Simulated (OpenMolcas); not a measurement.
# Pt⁶⁺: CASSCF and CASPT2 terms and fine-structure levels

Wanted: the level scheme of Pt⁶⁺ from active-space wave functions, then second-order correlation under several settings.

The numbers are computed with OpenMolcas 26.06 (state-averaged CASSCF and CASPT2, spin-orbit coupling by RASSI with atomic mean-field integrals), except any that are marked as measured or tabulated.

### 1 Starting point

| Item | Value |
| --- | --- |
| Species | Pt⁶⁺ (platinum, Z = 78, 72 electrons) |
| Basis | ANO-R1 [7s5p4d2f], 56 functions |
| Scalar Hamiltonian | X2C, finite nucleus |
| Inactive shells | 1s 2s 2p 3s 3p 3d 4s 4p 4d 4f 5s 5p |
| Active space | 4 electrons in 5 orbitals (5d) |
| Some configurations of this space | 5d⁴ |
| Orbitals | optimised for the ground-state spin in each parity, averaged over all roots |

The outer shells:

5d4
```
5d [↑ ][↑ ][↑ ][↑ ][  ]
```

The work runs as a chain of OpenMolcas steps in one folder; each step below is one input file. Labels, J, g values, rates, χT and fits are worked out afterwards by a script from the matrices that RASSI stores.

### 2 Basis and integrals

The input, a.inp:

```
&GATEWAY
Coord
1

Pt 0.0 0.0 0.0
Basis=ANO-R1
Group=XYZ
NoMove
AngMom=0.0 0.0 0.0
AMFI
&SEWARD
```

The run is started by

```bash
OMP_NUM_THREADS=1 MOLCAS_MEM=2252 MOLCAS_PROJECT=a pymolcas a.inp > a.log
```

The log of the run:

```text
Basis set label: PT.ANO-R...7S5P4D2F.

      Electronic valence basis set:
      ------------------
      Associated Effective Charge  78.000000 au
      Associated Actual Charge     78.000000 au
      Nuclear Model: Finite nucleus - Gaussian distribution
        Gaussian exponent, Xi/bohr**(-2):  1.43099E+08

      Shell  nPrim  nBasis  Cartesian Spherical Contaminant
         s      26       7        X
         p      20       5        X
         d      15       4                 X
         f      10       2                 X
                  Relativistic X2C integrals
                  Atomic mean-field integrals
```

### 3 Reference wave functions, quintets of even parity, 5 roots

The input, a.inp:

```
&RASSCF
FileOrb=start.orb
Symmetry=1
Spin=5
nActEl=4 0 0
Inactive=15 19
Ras2=5 0
CIRoot=5 5 1
SDav=5
CIMx=300
Iter=120 100
PrWF=0.3
OrbListing=Nothing
MaxOrb=0
Atom
>>> COPY $Project.JobIph JOB001
```

start.orb holds the contracted functions of the basis, ordered by shell, or the orbitals of the step before.

The log of the run (excerpt; [...] marks lines left out):

```text
[...]
      Number of active orbitals                  5
[...]
      Spin quantum number                      2.0
[...]
      Active orbitals                            5   0
[...]
      Number of CSFs                             5
      Number of root(s) required                 5
[...]
      Convergence after  7 iterations
[...]
      Natural orbitals and occupation numbers for root  1
      sym 1:   1.000000   1.000000   1.000000   0.000000   1.000000
      Natural orbitals and occupation numbers for root  2
      sym 1:   1.000000   1.000000  -0.000000   1.000000   1.000000
      Natural orbitals and occupation numbers for root  3
      sym 1:   1.000000   1.000000   1.000000   1.000000  -0.000000
::    RASSCF root number  1 Total energy: -18401.91175458
::    RASSCF root number  2 Total energy: -18401.91175458
::    RASSCF root number  3 Total energy: -18401.91175458
::    RASSCF root number  4 Total energy: -18401.91175458
::    RASSCF root number  5 Total energy: -18401.91175458
```

### 4 Reference wave functions, triplets of even parity, 45 roots

The input, a.inp:

```
&RASSCF
FileOrb=start.orb
Symmetry=1
Spin=3
nActEl=4 0 0
Inactive=15 19
Ras2=5 0
CIRoot=45 45 1
SDav=45
CIMx=300
Iter=120 100
PrWF=0.3
OrbListing=Nothing
MaxOrb=0
Atom
CIOnly
>>> COPY $Project.JobIph JOB002
```

The log of the run (excerpt; [...] marks lines left out):

```text
[...]
      Number of active orbitals                  5
[...]
      Spin quantum number                      1.0
[...]
      Active orbitals                            5   0
[...]
      Number of CSFs                            45
      Number of root(s) required                45
[...]
      Natural orbitals and occupation numbers for root  1
      sym 1:   0.467028   1.010232   0.569420   0.908854   1.044467
      Natural orbitals and occupation numbers for root  2
      sym 1:   1.045095   0.926883   0.992938   0.576483   0.458600
      Natural orbitals and occupation numbers for root  3
      sym 1:   1.016012   0.585369   1.031753   0.499051   0.867815
::    RASSCF root number  1 Total energy: -18401.81668850
::    RASSCF root number  2 Total energy: -18401.81668850
::    RASSCF root number  3 Total energy: -18401.81668850
[...]
::    RASSCF root number 27 Total energy: -18401.79374088
::    RASSCF root number 28 Total energy: -18401.79374088
::    RASSCF root number 29 Total energy: -18401.79374088
::    RASSCF root number 30 Total energy: -18401.79374088
```

CIOnly: the orbitals of an earlier block are kept, and only the CI is solved.

### 5 Reference wave functions, singlets of even parity, 50 roots

The input, a.inp:

```
&RASSCF
FileOrb=start.orb
Symmetry=1
Spin=1
nActEl=4 0 0
Inactive=15 19
Ras2=5 0
CIRoot=50 50 1
SDav=50
CIMx=300
Iter=120 100
PrWF=0.3
OrbListing=Nothing
MaxOrb=0
Atom
CIOnly
>>> COPY $Project.JobIph JOB003
```

The log of the run (excerpt; [...] marks lines left out):

```text
[...]
      Number of active orbitals                  5
[...]
      Spin quantum number                      0.0
[...]
      Active orbitals                            5   0
[...]
      Number of CSFs                            50
      Number of root(s) required                50
[...]
      Natural orbitals and occupation numbers for root  1
      sym 1:   0.520770   0.628356   1.084499   0.765309   1.001067
      Natural orbitals and occupation numbers for root  2
      sym 1:   0.972365   0.837197   0.954036   1.101543   0.134859
      Natural orbitals and occupation numbers for root  3
      sym 1:   0.979775   0.943376   1.153510   0.133431   0.789907
::    RASSCF root number  1 Total energy: -18401.76915545
::    RASSCF root number  2 Total energy: -18401.76915545
::    RASSCF root number  3 Total energy: -18401.76915545
[...]
::    RASSCF root number 27 Total energy: -18401.72634727
::    RASSCF root number 28 Total energy: -18401.72634727
::    RASSCF root number 29 Total energy: -18401.70031259
::    RASSCF root number 30 Total energy: -18401.70031259
```

CIOnly: the orbitals of an earlier block are kept, and only the CI is solved.

### 6 State interaction with spin-orbit coupling

The input, a.inp:

```
&RASSI
NrOfJobIphs=3 5 45 44
1 2 3 4 5
1 2 3 4 5 6 7 8 9 10 11 12 13 14 15 16 17 18 19 20 21 22 23 24 25 26 27
28 29 30 31 32 33 34 35 36 37 38 39 40 41 42 43 44 45
1 2 3 4 5 6 7 8 9 10 11 12 13 14 15 16 17 18 19 20 21 22 23 24 25 26 27
28 29 30 31 32 33 34 35 36 37 38 39 40 41 42 43 44
IphNames
JOB001
JOB002
JOB003
EJob
SpinOrbit
DIPRint=1.0
SOCoupling=1000.0
Subsets=2
MEES
Property=10
'ANGMOM' 1 'ANGMOM' 2 'ANGMOM' 3 'MLTPL  1' 1 'MLTPL  1' 2 'MLTPL  1' 3
'AMFI' 1 'AMFI' 2 'AMFI' 3 'MLTPL  2' 6
SOProperty=3
'ANGMOM' 1 'ANGMOM' 2 'ANGMOM' 3
```

The run is started by

```bash
OMP_NUM_THREADS=1 MOLCAS_MEM=2252 MOLCAS_PROJECT=a pymolcas a.inp > a.log
```

The log of the run:

```text
SPIN-FREE ENERGIES:
  (Shifted by EMIN (a.u.) =     -18401.9117545824)

 SF State       Relative EMIN(au)   Rel lowest level(eV)    D:o, cm**(-1)      L_eff

     1             0.0000000000        0.0000000000              0.0000         2.0
     2             0.0000000000        0.0000000000              0.0000         2.0
     3             0.0000000000        0.0000000000              0.0000         2.0
     4             0.0000000000        0.0000000000              0.0000         2.0
     5             0.0000000000        0.0000000000              0.0000         2.0
     6             0.0950660872        2.5868800164          20864.5944         5.0
     7             0.0950660872        2.5868800164          20864.5944         5.0
     8             0.0950660872        2.5868800164          20864.5944         5.0
     9             0.0950660872        2.5868800164          20864.5944         5.0
    10             0.0950660872        2.5868800164          20864.5944         5.0
    11             0.0950660872        2.5868800164          20864.5944         5.0
    12             0.0950660872        2.5868800164          20864.5944         5.0
    13             0.0950660872        2.5868800164          20864.5944         5.0
    14             0.0950660872        2.5868800164          20864.5944         5.0
    15             0.0950660872        2.5868800164          20864.5944         5.0
    16             0.0950660872        2.5868800164          20864.5944         5.0
    17             0.1074782537        2.9246322749          23588.7501         1.0
    18             0.1074782537        2.9246322749          23588.7501         1.0
    19             0.1074782537        2.9246322749          23588.7501         1.0
    20             0.1093190613        2.9747232019          23992.7607         3.0
    21             0.1093190613        2.9747232019          23992.7607         3.0
    22             0.1093190613        2.9747232019          23992.7607         3.0
    23             0.1093190613        2.9747232019          23992.7607         3.0
    24             0.1093190613        2.9747232019          23992.7607         3.0
    25             0.1093190613        2.9747232019          23992.7607         3.0
    26             0.1093190613        2.9747232019          23992.7607         3.0
    27             0.1180137074        3.2113165731          25901.0149         4.0
    28             0.1180137074        3.2113165731          25901.0149         4.0
    29             0.1180137074        3.2113165731          25901.0149         4.0
    30             0.1180137074        3.2113165731          25901.0149         4.0
    31             0.1180137074        3.2113165731          25901.0149         4.0
    32             0.1180137074        3.2113165731          25901.0149         4.0
    33             0.1180137074        3.2113165731          25901.0149         4.0
    34             0.1180137074        3.2113165731          25901.0149         4.0
    35             0.1180137074        3.2113165731          25901.0149         4.0
    51             0.1425991307        3.8803200244          31296.8916         6.0
    52             0.1425991307        3.8803200244          31296.8916         6.0
    53             0.1425991307        3.8803200244          31296.8916         6.0
    54             0.1425991307        3.8803200244          31296.8916         6.0
    55             0.1425991307        3.8803200244          31296.8916         6.0
Eigenvalues of complex Hamiltonian:
   -----------------------------------
  (Shifted by EMIN (a.u.) =     -18401.9117545824)

 SO State       Relative EMIN(au)   Rel lowest level(eV)    D:o, cm**(-1)     J-value

     1            -0.1054508601        0.0000000000              0.0000        -0.0
     2            -0.0702516665        0.9578188534           7725.3300         0.9
     3            -0.0702516665        0.9578188534           7725.3300         0.7
     4            -0.0702516665        0.9578188534           7725.3300         0.7
     5            -0.0416038951        1.7373644249          14012.7891         1.5
     6            -0.0416038951        1.7373644249          14012.7891         1.7
     7            -0.0416038951        1.7373644249          14012.7891         1.3
     8            -0.0416038951        1.7373644249          14012.7891         1.6
     9            -0.0416038951        1.7373644249          14012.7891         1.7
    10            -0.0211888286        2.2928866863          18493.3783         2.3
    11            -0.0211888286        2.2928866863          18493.3783         2.7
    12            -0.0211888286        2.2928866862          18493.3783         2.1
    13            -0.0211888286        2.2928866863          18493.3783         2.8
    14            -0.0211888286        2.2928866863          18493.3783         1.9
    15            -0.0211888286        2.2928866863          18493.3783         2.4
    16            -0.0211888286        2.2928866863          18493.3783         2.3
    17            -0.0109430744        2.5716878607          20742.0614         3.0
    18            -0.0109430744        2.5716878607          20742.0614         3.2
    19            -0.0109430744        2.5716878607          20742.0614         3.4
    20            -0.0109430744        2.5716878606          20742.0614         2.8
    21            -0.0109430744        2.5716878607          20742.0614         3.3
    22            -0.0109430744        2.5716878607          20742.0614         3.2
    23            -0.0109430744        2.5716878607          20742.0614         3.5
    24            -0.0109430744        2.5716878607          20742.0614         2.6
    25            -0.0109430744        2.5716878607          20742.0614         3.6
    26             0.0294209763        3.6700496347          29600.9466         0.0
    27             0.0362791515        3.8566700892          31106.1421         2.6
    28             0.0362791515        3.8566700893          31106.1421         3.2
    29             0.0362791515        3.8566700892          31106.1421         3.3
    30             0.0362791515        3.8566700893          31106.1421         3.4
    31             0.0362791515        3.8566700893          31106.1421         3.3
    32             0.0362791515        3.8566700893          31106.1421         3.3
    33             0.0362791515        3.8566700893          31106.1421         2.9
    34             0.0362791515        3.8566700893          31106.1421         3.0
    35             0.0362791515        3.8566700894          31106.1421         3.5
    36             0.0613827990        4.5397751379          36615.7558         2.7
    37             0.0613827990        4.5397751379          36615.7558         2.0
    38             0.0613827990        4.5397751379          36615.7558         2.3
    39             0.0613827990        4.5397751378          36615.7558         2.5
    40             0.0613827990        4.5397751378          36615.7558         2.1
    41             0.0613827990        4.5397751379          36615.7558         2.5
Weights of the five most important spin-orbit-free states for each spin-orbit state.

 SO State  Total energy (au)           Spin-free states, spin, and weights
 -------------------------------------------------------------------------------------------------------
    1        -0.105451       2 2.0  0.1188    5 2.0  0.1188    1 2.0  0.1188    4 2.0  0.1188    3 2.0  0.1188
    2        -0.070252       1 2.0  0.2470    5 2.0  0.1929    2 2.0  0.1605    4 2.0  0.1569   17 1.0  0.0667
    3        -0.070252       3 2.0  0.2773    4 2.0  0.2352    2 2.0  0.1334    5 2.0  0.1246   17 1.0  0.0695
    4        -0.070252       2 2.0  0.1985    1 2.0  0.1953    5 2.0  0.1748    3 2.0  0.1518    4 2.0  0.1003
    5        -0.041604       2 2.0  0.2150    5 2.0  0.2073    3 2.0  0.1980    4 2.0  0.1568    1 2.0  0.1168
    6        -0.041604       5 2.0  0.2196    3 2.0  0.2193    2 2.0  0.1644    4 2.0  0.1470    1 2.0  0.1437
    7        -0.041604       4 2.0  0.2489    1 2.0  0.2276    3 2.0  0.1925    2 2.0  0.1647    5 2.0  0.0602
    8        -0.041604       5 2.0  0.2211    1 2.0  0.2188    4 2.0  0.2076    2 2.0  0.1817    3 2.0  0.0648
    9        -0.041604       3 2.0  0.2194    1 2.0  0.1870    5 2.0  0.1858    2 2.0  0.1681    4 2.0  0.1337
   10        -0.021189       1 2.0  0.3799    3 2.0  0.3246    2 2.0  0.0845    4 2.0  0.0226   26 1.0  0.0218
   11        -0.021189       3 2.0  0.2543    2 2.0  0.2185    4 2.0  0.1820    1 2.0  0.1256    5 2.0  0.0413
   12        -0.021189       4 2.0  0.3637    1 2.0  0.2309    2 2.0  0.1132    3 2.0  0.0690    5 2.0  0.0450
```

These steps: 24 s of run time, 1 thread, shared host.

The roots that group into whole terms:

| configuration | term | E (eV) |
| --- | --- | --- |
| 5d⁴ | ⁵D | 0.0000 |
| 5d⁴ | ³H | 2.5869 |
| 5d⁴ | ³P(1) | 2.9246 |
| 5d⁴ | ³F(1) | 2.9747 |
| 5d⁴ | ³G | 3.2113 |
| 5d⁴ | ¹I | 3.8803 |
| 5d⁴ | ³D | 4.0855 |
| 5d⁴ | ¹G(1) | 4.1293 |
| 5d⁴ | ¹S | 4.7906 |
| 5d⁴ | ¹D | 5.0452 |
| 5d⁴ | ¹F | 5.7536 |
| 5d⁴ | ³F(2) | 6.7618 |
| 5d⁴ | ³P(2) | 6.8119 |
| 5d⁴ | ¹G(2) | 7.6946 |

Levels with spin-orbit coupling, from the RASSI matrices grouped by J:

```tsv
Configuration	Term	J	E (eV)	g	Leading %
5d⁴	⁵D	0	0.0000		59
5d⁴	⁵D	1	0.9578	1.499	82
5d⁴	⁵D	2	1.7374	1.466	89
5d⁴	⁵D	3	2.2929	1.435	82
5d⁴	⁵D	4	2.5717	1.335	55
5d⁴	³P(1)	0	3.6700		45
5d⁴	³H	4	3.8567	1.019	54
5d⁴	³G	3	4.5398	0.913	63
5d⁴	³F(1)	2	4.7052	0.843	63
5d⁴	³H	5	4.8013	1.074	76
5d⁴	³P(1)	1	4.9519	1.357	72
5d⁴	³H	6	5.1946	1.116	70
5d⁴	³G	4	5.7107	1.033	65
5d⁴	³D	2	5.9435	1.247	44
5d⁴	³F(1)	4	6.1484	1.153	42
5d⁴	³D	3	6.1535	1.175	41
5d⁴	³F(1)	3	6.7341	1.090	37
5d⁴	¹D	2	7.1191	1.129	34
5d⁴	³G	5	7.1563	1.160	76
5d⁴	¹I	6	7.4320	1.051	70
5d⁴	³D	1	7.4715	0.665	83
```

The table of levels holds 21 of 32 computed; the rest, higher up, is left out.

Orbitals of the lowest block:

| shell | space | energy (hartree) | mean occupation | ⟨r²⟩ (bohr²) |
| --- | --- | --- | --- | --- |
| 1s | inactive | -2899.8246 | 2.000 | 0.000393 |
| 2s | inactive | -517.5263 | 2.000 | 0.00612 |
| 2p | inactive | -450.6385 | 6.000 | 0.00513 |
| 3s | inactive | -126.4837 | 2.000 | 0.0398 |
| 3p | inactive | -106.5913 | 6.000 | 0.0407 |
| 3d | inactive | -84.0805 | 10.000 | 0.0340 |
| 4s | inactive | -31.0078 | 2.000 | 0.194 |
| 4p | inactive | -24.3424 | 6.000 | 0.220 |
| 4d | inactive | -15.9094 | 10.000 | 0.253 |
| 4f | inactive | -6.5492 | 14.000 | 0.314 |
| 5s | inactive | -7.5117 | 2.000 | 1.01 |
| 5p | inactive | -5.5739 | 6.000 | 1.30 |
| 5d | RAS2 |  | 4.000 | 2.02 |

[end of part 1 of 4]

Cost: 4 timed runs behind this took 7.8 to 24 s of wall time each, on one thread (processor not recorded).
